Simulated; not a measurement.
# Ga2AsP: response to strain, displacements and fields

The task, for Ga2AsP: follow the modes with volume and put it under pressure.

Computed with an electronic-structure code (DFT LDA, scalar-relativistic, plane waves, PAW, unless a step's input says otherwise).

2 further runs of the same task are left out: 2 set aside as unsound or not needed.

## Step 1: The starting structure

The structure is trigonal, space group R3m (No. 160). The conventional cell has a = 3.886 Å, b = 3.886 Å, c = 19.049 Å, α = 90.00°, β = 90.00°, γ = 120.00°. Ga (site symmetry 3m) has 3 P at 2.36 Å and 1 As at 2.42 Å in its first shell of neighbours. Ga (site symmetry 3m) is surrounded by 1 P at 2.34 Å and 3 As at 2.40 Å. Around P (site symmetry 3m) lie 4 Ga at 2.34 to 2.36 Å. Around As (site symmetry 3m) lie 4 Ga at 2.40 to 2.42 Å.

Structure file:

```
CELL_PARAMETERS angstrom
1.94286 1.12171 6.34961
-1.94286 1.12171 6.34961
0.00000 -2.24342 6.34961
ATOMIC_POSITIONS crystal
Ga 0.99756 0.99756 0.99756
Ga 0.50252 0.50252 0.50252
P 0.62511 0.62511 0.62511
As 0.12480 0.12480 0.12480
```

It goes back to an entry of the Materials Project, which need not be the stable form.

It is the result of an earlier relaxation at this level (volume 20.76 Å³/atom; gap on the mesh: 1.03 eV).

## Step 2: Phonons at Γ, at rest

Input file input.yaml:

```yaml
crystal:
  lattice:
    - [1.9428603391, 1.1217109397, 6.3496146312]
    - [-1.9428603391, 1.1217109397, 6.3496146312]
    - [0.0, -2.2434218795, 6.3496146312]
  atoms:
    - { symbol: Ga, position: [0.9975633626, 0.9975633626, 0.9975633626] }
    - { symbol: Ga, position: [0.502523748, 0.502523748, 0.502523748] }
    - { symbol: P, position: [0.625113155, 0.625113155, 0.625113155] }
    - { symbol: As, position: [0.1247997245, 0.1247997245, 0.1247997245] }
basis:
  ecutwfc: 420
kpoints:
  mp_grid: { grid: [12, 12, 12] }
hamiltonian:
  xc: lda
scf:
  occupations: { method: fixed }
output:
  eigenvalues: true
phonons:
  method: dfpt
  dielectric: true
  rigid_motions: translations
  eigenvectors: true
```

Run with:

```console
> dft run input.yaml --threads 2 --pin off --max-ram 6144MiB --backend cpu --events-out ev --progress --plain --runs-dir out
```

The log of the run:

```text
Warning: RAYON_NUM_THREADS=2 ignored (pool sized by the plan → 2); use --threads N
Engine: dft, aarch64-unknown-linux-gnu
Pseudopotentials: kind: paw
Pseudopotential: Ga, paw, valence charge 13, recommended cutoff 420 eV (normal), Ga.paw
Pseudopotential: P, paw, valence charge 5, recommended cutoff 420 eV (normal), P.paw
Pseudopotential: As, paw, valence charge 15, recommended cutoff 420 eV (normal), As.paw
Functional definition: SPW92
  exchange = slater_x
  correlation = pw_c
Crystal: 4 atoms, lattice volume = 83.027 Å³
Basis set: ecut = 420 eV, 1665 PW (Γ), exchange–correlation on 96×96×96 points (8 copies of the dense FFT grid, shifted against one another)
Bands: 28, of which v1, the nominal top of the filled ones, is band 23 counted from 1 (22 counted from 0)
Symmetry: 6 space group operations
k-points: 476 of 1728 (irreducible under 2 space group operations, time reversal used)
Non-local potential: Ga, projectors of the file, l = 0: 2, l = 1: 2, l = 2: 3, l = 3: 1
Non-local potential: P, projectors of the file, l = 0: 2, l = 1: 2, l = 2: 2
Non-local potential: As, projectors of the file, l = 0: 2, l = 1: 2, l = 2: 3, l = 3: 1
PAW form: soft (Blöchl's): semilocal exchange-correlation on the pseudo side does not see the compensation charge
PAW frozen core: Ga, regenerated for the run's functional, and the local potential with it (the file was generated under x = pbe(κ = 0.804, μ = 0.2195149727645171), c = pbe(β = 0.06672455060314922))
PAW frozen core: P, regenerated for the run's functional, and the local potential with it (the file was generated under x = pbe(κ = 0.804, μ = 0.2195149727645171), c = pbe(β = 0.06672455060314922))
PAW frozen core: As, regenerated for the run's functional, and the local potential with it (the file was generated under x = pbe(κ = 0.804, μ = 0.2195149727645171), c = pbe(β = 0.06672455060314922))
PAW one-centre angular grid: Ga, 590 points (default); XC on 64 Gauss nodes
PAW one-centre angular grid: P, 110 points (default); XC on 64 Gauss nodes
PAW one-centre angular grid: As, 590 points (default); XC on 64 Gauss nodes
Initial density: superposition of atomic densities (neutral atoms: chi_scale 0, normalization atom), corrected by the library's trained network
Initial wavefunctions: pseudopotential atomic-orbital guess
Functional: x = slater, c = lda
SCF iter   1: F=—  HF=-12915.040822 eV  |F-HF|=—  |Δ(HF+E_count)|=         —  Δρ=6.02e-3  dr2=2.96e-2  ethr=1.77e-3  ⟨swp⟩=5.2  Hψ=49417  notcnv=0  defer=1285
preconditioner: auto → Resta (q_TF=auto, 2.473 Å⁻¹)  ε∞=3.9  [insulator: Δε(μ)=1.041 eV  Ē_g=14.386 eV  n_scr=22 (ndim 8)  ℏωp=24.5 eV  f_vac=0.036  ε∞_Penn≈3.9]
SCF iter   2: F=—  HF=-12915.030172 eV  |F-HF|=—  |Δ(HF+E_count)|=   1.06e-2  Δρ=3.20e-3  dr2=5.80e-3  ethr=6.44e-5  ⟨swp⟩=2.5  Hψ=20341  notcnv=0  defer=1426
SCF iter   3: F=—  HF=-12915.029061 eV  |F-HF|=—  |Δ(HF+E_count)|=   1.11e-3  Δρ=7.50e-4  dr2=4.40e-4  ethr=1.26e-5  ⟨swp⟩=2.9  Hψ=23144  notcnv=0  defer=1424
SCF iter   4: F=—  HF=-12915.028855 eV  |F-HF|=—  |Δ(HF+E_count)|=   2.06e-4  Δρ=3.26e-4  dr2=7.96e-5  ethr=9.56e-7  ⟨swp⟩=2.0  Hψ=22619  notcnv=0  defer=1389
SCF iter   5: F=—  HF=-12915.028840 eV  |F-HF|=—  |Δ(HF+E_count)|=   1.52e-5  Δρ=9.20e-5  dr2=1.00e-5  ethr=1.73e-7  ⟨swp⟩=2.0  Hψ=21113  notcnv=0  defer=1185
SCF iter   6: F=—  HF=-12915.028842 eV  |F-HF|=—  |Δ(HF+E_count)|=   1.88e-6  Δρ=1.95e-5  dr2=4.18e-7  ethr=2.17e-8  ⟨swp⟩=3.0  Hψ=22604  notcnv=0  defer=1086
SCF iter   7: F=—  HF=-12915.028850 eV  |F-HF|=—  |Δ(HF+E_count)|=   7.97e-6  Δρ=5.51e-6  dr2=3.54e-8  ethr=9.08e-10  ⟨swp⟩=2.0  Hψ=24328  notcnv=0  defer=1092
SCF iter   8: F=—  HF=-12915.028850 eV  |F-HF|=—  |Δ(HF+E_count)|=   2.72e-8  Δρ=2.06e-6  dr2=2.92e-9  ethr=7.69e-11  ⟨swp⟩=2.3  Hψ=24009  notcnv=0  defer=1091
SCF iter   9: F=—  HF=-12915.028850 eV  |F-HF|=—  |Δ(HF+E_count)|=  6.37e-10  Δρ=6.60e-7  dr2=3.39e-10  ethr=6.35e-12  ⟨swp⟩=2.1  Hψ=21475  notcnv=0  defer=1090
SCF iter  10: F=-12915.028850 eV  HF=-12915.028850 eV  |F-HF|=1.82e-11  |Δ(HF+E_count)|=  3.64e-11  Δρ=3.20e-7  dr2=8.65e-11  ethr=1.00e-12  ⟨swp⟩=13.6  Hψ=96225  notcnv=0
SCF 1 converged in 10 iterations: F = -12915.028850 eV  dr2 = 8.65e-11
NSCF: frozen V_eff on 5 k-points
DFPT response loops at Γ: preconditioner auto → Resta (q_TF=auto, 2.473 Å⁻¹)  ε∞=7.6 (no band partly filled); β = 1.00, the filter's whole step (`scf.mixing.beta` (0.50) is not read by the response loops at its default; to damp them type it under 1.00, their step now; it binds the ground state too); Broyden in place of MSR1
Step cancelled. What follows is not a result of the run: it is the report of the last solve that finished, which converged after 10 SCF iterations.
Free energy (F): -12915.028850 eV
Harris-Foulkes:  -12915.028850 eV  (|F-HF|=1.82e-11)
Internal energy: -12915.028850 eV  (E = F + TS)
E sigma→0 (E₀):  -12915.028850 eV
Fermi energy:    7.882927 eV
--- Per-component energies (eV) ---
  E_band       = -374.383021
  E_kinetic    = 408.538148
  E_local      = -6335.249916  (includes V_loc(G=0)·N_el)
  E_nonlocal   = 223.395983
  E_hartree    = 3098.666242
  E_xc         = -278.950324
  E_vxc        = -259.221643  (∫ρ·V_xc dr)
  E_paw        = -6119.450612  (= ΣΔE_a)
  E_vpaw       = -609.177500  (= ΣTr[D̂ρ^β])
  E_aug_tail   = -0.000229  (compensation charges beyond the density's cutoff)
  E_ewald      = -3917.627683
  E_core_change = 5.649541  (= ΣΔE_core)
  E_smearing   = -0.000000  (= −TS)
  E_closure    = -0.000000  (closes the sum)
  Σ components = -12915.028850   (vs F -12915.028850, Δ=0.00e0)
--- Band table (eV; the first three rows and the last of 476) ---
  k-point 0: bands = ["-27.3340", "-27.3308", "-27.3308", "-27.3193", "-27.3193", "-7.1834", "-7.1153", "-7.1153", "-7.0367", "-7.0367", "-7.0214", "-6.9670", "-6.9670", "-6.8881", "-6.8881", "-5.0946", "-3.0508", "0.9141", "6.5367", "6.5367", "7.7741", "7.8829", "7.8829", "8.9106", "9.0959", "11.4751", "11.4751", "11.5724"]
  k-point 1: bands = ["-27.3339", "-27.3308", "-27.3307", "-27.3193", "-27.3192", "-7.1833", "-7.1185", "-7.1128", "-7.0380", "-7.0361", "-7.0208", "-6.9694", "-6.9650", "-6.8896", "-6.8881", "-5.0120", "-2.9954", "0.9687", "5.9052", "6.4315", "6.9423", "7.6227", "7.6703", "9.5279", "9.7928", "11.3678", "11.7631", "11.8321"]
  k-point 2: bands = ["-27.3338", "-27.3309", "-27.3305", "-27.3193", "-27.3190", "-7.1842", "-7.1262", "-7.1063", "-7.0412", "-7.0341", "-7.0218", "-6.9727", "-6.9594", "-6.8934", "-6.8878", "-4.7697", "-2.8378", "1.1085", "4.8193", "5.5983", "6.1762", "7.1976", "7.1995", "10.1612", "10.4828", "11.2287", "12.2275", "12.4464"]
  k-point 475: bands = ["-27.3340", "-27.3308", "-27.3308", "-27.3193", "-27.3193", "-7.1736", "-7.1136", "-7.1136", "-7.0387", "-7.0336", "-7.0336", "-6.9713", "-6.9713", "-6.8889", "-6.8889", "-4.4809", "-4.1477", "3.5086", "3.8060", "6.7906", "6.7906", "7.3959", "7.3959", "9.3088", "9.7864", "12.1568", "12.1568", "12.6895"]
End of that report.
Error: SIGTERM received: cancelled by the caller after 216 completed visits to k-points in the stopped stage of the field's basis
The harmonic force constants that this run solved are whole in <dir>
```

Wall time 17 min (2 threads of Arm Neoverse V2, shared host).

It was stopped at the time limit.

[end of part 1 of 4]
